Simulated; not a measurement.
# Molecular dynamics of Na₅P₂S₈, charge -1

Input:

```yaml
accuracy: low
crystal:
  lattice:
    - [6.923691, 0.0, 0.0]
    - [0.0, 6.923691, 0.0]
    - [0.0, 0.0, 7.077141]
  atoms:
    - { symbol: Na, position: [0.0, 0.5, 0.4196752] }
    - { symbol: Na, position: [0.5, 0.0, 0.5803248] }
    - { symbol: Na, position: [0.5, 0.0, 0.0803248] }
    - { symbol: Na, position: [0.0, 0.5, 0.9196752] }
    - { symbol: Na, position: [0.0, 0.0, 0.0] }
    - { symbol: P, position: [0.0, 0.0, 0.5] }
    - { symbol: P, position: [0.5, 0.5, 0.0] }
    - { symbol: S, position: [0.3098105, 0.3484715, 0.1658804] }
    - { symbol: S, position: [0.3484715, 0.6901895, 0.8341196] }
    - { symbol: S, position: [0.6515285, 0.3098105, 0.8341196] }
    - { symbol: S, position: [0.8098105, 0.1515285, 0.3341196] }
    - { symbol: S, position: [0.1901895, 0.8484715, 0.3341196] }
    - { symbol: S, position: [0.6901895, 0.6515285, 0.1658804] }
    - { symbol: S, position: [0.1515285, 0.1901895, 0.6658804] }
    - { symbol: S, position: [0.8484715, 0.8098105, 0.6658804] }
total_charge: -1
basis:
  ecutwfc: 420.0
kpoints:
  mp_grid: { grid: [1, 1, 1] }
hamiltonian:
  xc: pbe
  dispersion: d3bj
scf:
  occupations: { method: fermi_dirac, width: 0.05 }
  lower_state_search: "off"
md:
  timestep: 2
  n_steps: 400
  ensemble: nve
  temperature: 1400.0
  initial_velocities: maxwell_boltzmann
  seed: 256719
```

Command:

```bash
$ dft run input.yaml --threads 1 --pin off --max-ram 3072MiB --backend cpu --events-out ev --progress --plain --runs-dir out
```

It starts from an unrelaxed structure (largest force component 0.15 eV/Å).

Output, in part (step lines):

```
md step     0: t =     0.00 fs  T =  1400.0 K  F+E_penalty+E_count = -16171.21254524 eV  E_kin = 2.533496 eV  conserved = -16168.67904926 eV  (10 SCF iters)
md step     1: t =     2.00 fs  T =  1383.9 K  F+E_penalty+E_count = -16171.18333174 eV  E_kin = 2.504445 eV  conserved = -16168.67888686 eV  (8 SCF iters)
md step     2: t =     4.00 fs  T =  1332.3 K  F+E_penalty+E_count = -16171.08906039 eV  E_kin = 2.410905 eV  conserved = -16168.67815537 eV  (8 SCF iters)
md step     3: t =     6.00 fs  T =  1251.7 K  F+E_penalty+E_count = -16170.94206057 eV  E_kin = 2.265199 eV  conserved = -16168.67686143 eV  (8 SCF iters)
md step     4: t =     8.00 fs  T =  1154.0 K  F+E_penalty+E_count = -16170.76342145 eV  E_kin = 2.088253 eV  conserved = -16168.67516801 eV  (8 SCF iters)
md step     5: t =    10.00 fs  T =  1053.6 K  F+E_penalty+E_count = -16170.58011298 eV  E_kin = 1.906648 eV  conserved = -16168.67346488 eV  (5 SCF iters)
md step     6: t =    12.00 fs  T =   965.1 K  F+E_penalty+E_count = -16170.41884692 eV  E_kin = 1.746573 eV  conserved = -16168.67227375 eV  (3 SCF iters)
md step     7: t =    14.00 fs  T =   898.7 K  F+E_penalty+E_count = -16170.29821309 eV  E_kin = 1.626239 eV  conserved = -16168.67197433 eV  (3 SCF iters)
[... lines left out ...]
md step   399: t =   798.00 fs  T =   568.5 K  F+E_penalty+E_count = -16169.70264211 eV  E_kin = 1.028843 eV  conserved = -16168.67379882 eV  (3 SCF iters)
md step   400: t =   800.00 fs  T =   613.8 K  F+E_penalty+E_count = -16169.78553276 eV  E_kin = 1.110793 eV  conserved = -16168.67473951 eV  (7 SCF iters)
```

The steps, from the saved trajectory:

```
time (fs)  T (K)  potential energy less start (eV)  conserved less start (meV/atom)
      0.0   1400                             0.000                             0.00
     26.0    781                             1.124                             0.23
     52.0    487                             1.658                             0.42
     78.0    618                             1.423                             0.48
    104.0    508                             1.621                             0.44
    130.0    676                             1.315                             0.26
    156.0    641                             1.379                             0.32
    182.0    699                             1.272                             0.26
    208.0    733                             1.210                             0.21
    234.0    877                             0.949                             0.17
    260.0    865                             0.971                             0.22
    286.0    651                             1.361                             0.36
    312.0    639                             1.383                             0.39
    338.0    551                             1.542                             0.40
    364.0    860                             0.980                             0.22
    390.0    893                             0.918                             0.07
    416.0    697                             1.276                             0.23
    442.0    645                             1.372                             0.35
    468.0    804                             1.082                             0.21
    494.0    627                             1.404                             0.33
    520.0    730                             1.217                             0.32
    546.0    661                             1.343                             0.31
    572.0    789                             1.109                             0.16
    598.0    974                             0.773                             0.13
    624.0    707                             1.258                             0.29
    650.0    578                             1.495                             0.44
    676.0    786                             1.115                             0.31
    702.0    505                             1.624                             0.28
    728.0    569                             1.509                             0.36
    754.0    994                             0.737                             0.12
    780.0    802                             1.084                             0.11
```

All steps were run. The conserved energy stayed within 0.51 meV per atom of its start (net change 0.29 meV per atom), so the integration is sound. The temperature averaged 0.51 of the 1400 K drawn at the start: a run that starts near a minimum puts about half its kinetic energy into the potential. A run of 0.8 ps of so small a system gives no equilibrium averages. Limits of this set-up: coarse k mesh, low accuracy level, charged cell in a uniform background, uncorrected.

Mean squared displacements from the first frame to the last, about the centre of mass: Na 2.43 Å², P 0.02 Å², S 0.27 Å².

Last frame:

```xyz
15
Lattice="6.9237 0.0000 0.0000 0.0000 6.9237 0.0000 0.0000 0.0000 7.0771" Properties=species:S:1:pos:R:3
Na 2.591 3.387 3.579
Na 3.543 -0.201 2.527
Na 3.273 0.141 -0.534
Na -0.281 3.494 7.529
Na -0.172 -0.012 0.294
P -0.026 -0.028 3.583
P 3.282 3.444 -0.001
S 2.418 2.030 1.297
S 1.998 4.672 6.213
S 4.505 2.713 5.721
S 5.652 1.283 2.239
S 1.031 5.479 2.611
S 4.362 4.505 1.451
S 1.239 1.157 4.694
S 5.234 5.982 4.584
```

Run time: 7 min on 1 thread of Arm Neoverse V2 (shared host), peak memory 0.43 GiB.
